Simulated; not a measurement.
**TaN: response to strain**

Aim: deform TaN (zz strain of -1 %) and compute stress, forces and field gradients with LAPW, PAW and all-electron datasets made for the crystal.

Method: DFT PBE, scalar-relativistic.

## (1) The system as given

It takes space group P6/mmm (No. 191, hexagonal). Conventional cell: a = 5.185 Å, b = 5.185 Å, c = 2.908 Å, α = 90.00°, β = 90.00°, γ = 120.00°. Around Ta (site symmetry 6/mmm) lie 6 N at 2.59 Å and 2 Ta at 2.91 Å. Ta (site symmetry -6m2) has 6 N at 2.09 Å as nearest neighbours. N (site symmetry mmm) has 6 Ta at 2.09 to 2.59 Å as nearest neighbours.

As a file:

```
CELL_PARAMETERS angstrom
5.18500 0.00000 0.00000
-2.59250 4.49034 0.00000
0.00000 0.00000 2.90800
ATOMIC_POSITIONS crystal
Ta 0.00000 0.00000 0.00000
Ta 0.33333 0.66667 0.50000
Ta 0.66667 0.33333 0.50000
N 0.50000 0.00000 0.00000
N 0.50000 0.50000 0.00000
N 0.00000 0.50000 0.00000
```

Atoms are numbered in the order of the input: Ta1, Ta2, Ta3, N4, N5, N6.

## (2) The deformed structure

Space group P6/mmm before, P6/mmm after.

## (3) Full-potential LAPW

input.yaml reads:

```yaml
crystal:
  lattice:
    - [5.1849992558, 0.0, 0.0]
    - [-2.5924996279, 4.4903410741, 0.0]
    - [0.0, 0.0, 2.87892]
  atoms:
    - { symbol: Ta, position: [0.0, 0.0, 0.0] }
    - { symbol: Ta, position: [0.3333333333, 0.6666666667, 0.5] }
    - { symbol: Ta, position: [0.6666666667, 0.3333333333, 0.5] }
    - { symbol: "N", position: [0.5, 0.0, 0.0] }
    - { symbol: "N", position: [0.5, 0.5, 0.0] }
    - { symbol: "N", position: [0.0, 0.5, 0.0] }
kpoints:
  mp_grid: { grid: [5, 5, 8] }
  band_path:
    path:
      - [0.0, 0.0, 0.0]
      - [0.5, 0.0, 0.0]
      - [0.3333333333, 0.3333333333, 0.0]
      - [0.0, 0.0, 0.0]
      - [0.0, 0.0, 0.5]
      - [0.5, 0.0, 0.5]
      - [0.3333333333, 0.3333333333, 0.5]
      - [0.0, 0.0, 0.5]
      - [0.5, 0.0, 0.5]
    npoints: 5
scf:
  occupations: { method: fermi_dirac, width: 0.03 }
hamiltonian:
  xc: pbe
  pseudopotentials: { kind: all_electron, lapw: { basis_error: 0.0005 } }
output:
  forces: true
  stress: true
  eigenvalues: true
```

Started as:

```bash
dft run input.yaml --threads 2 --pin off --max-ram 6144MiB --backend cpu --events-out ev --progress --plain --runs-dir out
```

Standard output, cut to the lines that bear on the results:

```text
LAPW: plane waves up to 10.769 Å⁻¹, error target 5.0e-4 eV per atom; small_component_spin mean_spin; N in spheres of 0.872 Å, 7 of its electrons in bands, Dirac shells []; Ta in spheres of 1.204 Å, 45 of its electrons in bands, Dirac shells []
[...]
Pseudopotentials: kind: all_electron
Pseudopotential: Ta, LAPW, valence charge 45, Koelling and Harmon's equation, gaussian nucleus
Pseudopotential: N, LAPW, valence charge 7, Koelling and Harmon's equation, gaussian nucleus
Functional definition: PBE
[...]
Crystal: 6 atoms, lattice volume = 67.028 Å³
Basis set: ecut = 441.8232278149121 eV, 1407 PW (Γ), exchange–correlation at level 2
Bands: 94, of which v1, the nominal top of the filled ones, is band 78 counted from 1 (77 counted from 0)
Symmetry: 24 space group operations
Space group: P6/mmm (ITA 191), of the structure as read, at distance tolerance 4.1e-5 Å
k-points: 25 of 200
[...]
SCF iter   1: F=—  HF=-1278188.635879 eV  |F-HF|=—  |Δ(HF+E_count)|=         —  Δρ=1.48e-1  dr2=1.83e1  ethr=1.17e-2  ⟨swp⟩=2.0  Hψ=14454  notcnv=0
[...]
the basis was enlarged: its passes take 2.5 MiB over the memory plan, 2 of 2 planned eigensolver slots
[...]
SCF iter  13: F=-1278181.891883 eV  HF=-1278181.891883 eV  |F-HF|=1.47e-8  |Δ(HF+E_count)|=   7.89e-8  Δρ=3.94e-6  dr2=1.28e-8  ethr=1.25e-10  ⟨swp⟩=2.0  Hψ=7030  notcnv=0
[...]
NSCF: frozen V_eff on 41 k-points
SCF converged after 13 iterations
Free energy (F): -1278181.891883 eV
[...]
E sigma→0 (E₀):  -1278181.889714 eV
Entropy (-TS):   -0.004337 eV (-0.723 meV/atom)
Fermi energy:    24.962990 eV
[...]
--- Forces (eV/Å), atoms counted from 1 ---
  atom   1  Ta    -0.00000000    -0.00000000     0.00000000
  atom   2  Ta    -0.00000000    -0.00000000    -0.00000000
  atom   3  Ta     0.00000000     0.00000000     0.00000000
  atom   4  N     -0.00000000     0.00000000     0.00000000
  atom   5  N      0.00000000     0.00000000     0.00000000
  atom   6  N      0.00000000     0.00000000     0.00000000
[...]
--- Stress (GPa, compression-positive) ---
       12.547379      -0.000000      -0.000000
       -0.000000      12.547379       0.000000
       -0.000000       0.000000      19.095855
  P = ⅓ Tr σ = 14.7302 GPa (147.302 kbar)
--- Band table (eV; the first three rows and the last of 25) ---
[...]
```

Run time: 50 s. Hardware: 2 threads of Intel Xeon 6975P-C (Granite Rapids), shared host; peak memory 0.87 GiB.

In short: pressure 14.73 GPa; no gap.

## (4) PAW with frozen cores

input.yaml reads:

```yaml
crystal:
  lattice:
    - [5.1849992558, 0.0, 0.0]
    - [-2.5924996279, 4.4903410741, 0.0]
    - [0.0, 0.0, 2.87892]
  atoms:
    - { symbol: Ta, position: [0.0, 0.0, 0.0] }
    - { symbol: Ta, position: [0.3333333333, 0.6666666667, 0.5] }
    - { symbol: Ta, position: [0.6666666667, 0.3333333333, 0.5] }
    - { symbol: "N", position: [0.5, 0.0, 0.0] }
    - { symbol: "N", position: [0.5, 0.5, 0.0] }
    - { symbol: "N", position: [0.0, 0.5, 0.0] }
kpoints:
  mp_grid: { grid: [5, 5, 8] }
scf:
  occupations: { method: fermi_dirac, width: 0.03 }
hamiltonian:
  xc: pbe
  pseudopotentials: { kind: paw }
output:
  forces: true
  stress: true
  eigenvalues: true
  efg: { contact_densities: true }
```

Started as:

```bash
dft run input.yaml --threads 2 --pin off --max-ram 6144MiB --backend cpu --events-out ev --progress --plain --runs-dir out
```

Standard output, cut to the lines that bear on the results:

```text
Ta: output.efg is read without spin–orbit coupling, which moves field gradients at and beside such atoms by some per cent and up to a factor of two; PAW files take it under magnetization.noncollinear and magnetization.spin_orbit
[...]
Pseudopotentials: kind: paw
Pseudopotential: Ta, paw, valence charge 13, recommended cutoff 420 eV (normal)
Pseudopotential: N, paw, valence charge 5, recommended cutoff 420 eV (normal)
[... 1 set-up line as earlier in the session ...]
[...]
Crystal: 6 atoms, lattice volume = 67.028 Å³
Basis set: ecut = 420 eV, 1287 PW (Γ), exchange–correlation on 72×72×40 points (8 copies of the dense FFT grid, shifted against one another)
Bands: 33, of which v1, the nominal top of the filled ones, is band 27 counted from 1 (26 counted from 0)
[... 2 set-up lines as earlier in the session ...]
k-points: 25 of 200
[...]
--- Stress (GPa, compression-positive) ---
       12.514951       0.000000      -0.000000
        0.000000      12.514951       0.000000
       -0.000000       0.000000      19.159174
  P = ⅓ Tr σ = 14.7297 GPa (147.297 kbar)
--- PAW observables at the nuclei: V_zz in 10²¹ V/m², potentials from the cell's mean, atoms counted from 1 ---
  atom   1  Ta V_zz =   -47.238834   η = 0.0000   by run symmetry: allowed
            electrostatic potential = -14499.620303 V   contact ρ = 8154418.435327 e/Å³
  atom   2  Ta V_zz =   -39.138661   η = 0.0000   by run symmetry: allowed
            electrostatic potential = -14500.033458 V   contact ρ = 8154474.824471 e/Å³
[...]
            electrostatic potential = -14500.033458 V   contact ρ = 8154474.824471 e/Å³
[...]
            electrostatic potential = -529.268560 V   contact ρ = 1414.617457 e/Å³
[...]
            electrostatic potential = -529.268560 V   contact ρ = 1414.617457 e/Å³
[...]
            electrostatic potential = -529.268560 V   contact ρ = 1414.617457 e/Å³
--- Band table (eV; the first three rows and the last of 25) ---
[...]
```

Wall time 2.4 s (2 threads of Intel Xeon 6975P-C (Granite Rapids), shared host); peak memory 0.45 GiB.

In short: pressure 14.73 GPa; no gap; Vzz Ta1 -47.2 (η = 0.00), Ta2 -39.1 (η = 0.00), N4 2.99 (η = 0.70) (10²¹ V/m²).

## (5) Datasets made for this crystal

Changes to input.yaml since step 4:

```diff
@@ -18,3 +18,3 @@
   xc: pbe
-  pseudopotentials: { kind: paw }
+  pseudopotentials: { kind: all_electron, datasets: crystal }
 output:
```

Started as:

```bash
dft run input.yaml --threads 2 --pin off --max-ram 6144MiB --backend cpu --events-out ev --progress --plain --runs-dir out
```

Standard output, cut to the lines that bear on the results:

```text
[...]
band count auto-derived: 64 (N_el = 96.0; filled up to band 48; 58 by the electrons, moments and atoms)
Ta: output.efg is read without spin–orbit coupling, which moves field gradients at and beside such atoms by some per cent and up to a factor of two; PAW files take it under magnetization.noncollinear and magnetization.spin_orbit
[...]
[... 1 set-up line as earlier in the session ...]
Pseudopotential: Ta, paw, valence charge 27, recommended cutoff 500 eV (normal), Koelling and Harmon's equation, gaussian nucleus
Pseudopotential: N, paw, valence charge 5, recommended cutoff 500 eV (normal), Koelling and Harmon's equation, gaussian nucleus
[... 1 set-up line as earlier in the session ...]
[...]
Crystal: 6 atoms, lattice volume = 67.028 Å³
Basis set: ecut = 500 eV, 1739 PW (Γ), exchange–correlation on 80×80×48 points (8 copies of the dense FFT grid, shifted against one another)
[...]
--- Stress (GPa, compression-positive) ---
       12.547406      -0.000000      -0.000000
       -0.000000      12.547406       0.000000
       -0.000000       0.000000      19.095095
  P = ⅓ Tr σ = 14.7300 GPa (147.300 kbar)
--- PAW observables at the nuclei: V_zz in 10²¹ V/m², potentials from the cell's mean, atoms counted from 1 ---
  atom   1  Ta V_zz =   -47.118844   η = -0.0000   by run symmetry: allowed
            electrostatic potential = -14499.733702 V   contact ρ = 8150558.736144 e/Å³
  atom   2  Ta V_zz =   -36.367691   η = 0.0000   by run symmetry: allowed
            electrostatic potential = -14499.706619 V   contact ρ = 8150612.219646 e/Å³
[...]
            electrostatic potential = -14499.706619 V   contact ρ = 8150612.219646 e/Å³
[...]
            electrostatic potential = -529.271693 V   contact ρ = 1414.874650 e/Å³
[...]
            electrostatic potential = -529.271693 V   contact ρ = 1414.874650 e/Å³
[...]
            electrostatic potential = -529.271693 V   contact ρ = 1414.874650 e/Å³
--- Band table (eV; the first three rows and the last of 25) ---
[...]
```

Run time: 14 s. Hardware: 2 threads of Intel Xeon 6975P-C (Granite Rapids), shared host; peak memory 1 GiB.

In short: pressure 14.73 GPa; no gap; Vzz Ta1 -47.1 (η = 0.00), Ta2 -36.4 (η = 0.00), N4 3.02 (η = 0.69) (10²¹ V/m²).

## (6) Stress and forces compared

Stress (GPa, compression positive):

| method | xx | yy | zz | yz | xz | xy |
| --- | --- | --- | --- | --- | --- | --- |
| LAPW | 12.55 | 12.55 | 19.10 | 0.00 | 0.00 | 0.00 |
| PAW | 12.51 | 12.51 | 19.16 | 0.00 | 0.00 | 0.00 |
| crystal datasets | 12.55 | 12.55 | 19.10 | 0.00 | 0.00 | 0.00 |

| method | pressure (GPa) | Vzz Ta1 (10²¹ V/m²) | Vzz Ta2 (10²¹ V/m²) | Vzz N4 (10²¹ V/m²) | SCF cycles, all passes |
| --- | --- | --- | --- | --- | --- |
| LAPW | 14.73 | – | – | – | 13 |
| PAW | 14.73 | -47.24 | -39.14 | 2.99 | 7 |
| crystal datasets | 14.73 | -47.12 | -36.37 | 3.02 | 11 |

## (7) Results

| quantity | value |
| --- | --- |
| pressure | LAPW 14.73, PAW 14.73, crystal datasets 14.73 GPa |
| largest shear or deviatoric stress (LAPW) | 4.37 GPa |

What this shows: The largest part of the stress beyond the pressure is 4.37 GPa in size, in the zz component; the atoms are carried along and not relaxed. No run of the undeformed cell stands beside it, so the pressure holds what the given cell had before the change. PAW: stress within 0.06 GPa of LAPW. Crystal datasets: stress within 0.01 GPa of LAPW. Spin-orbit coupling is left out, though the cell holds Ta; in elements this heavy it can shift bands and gaps by tenths of an eV.
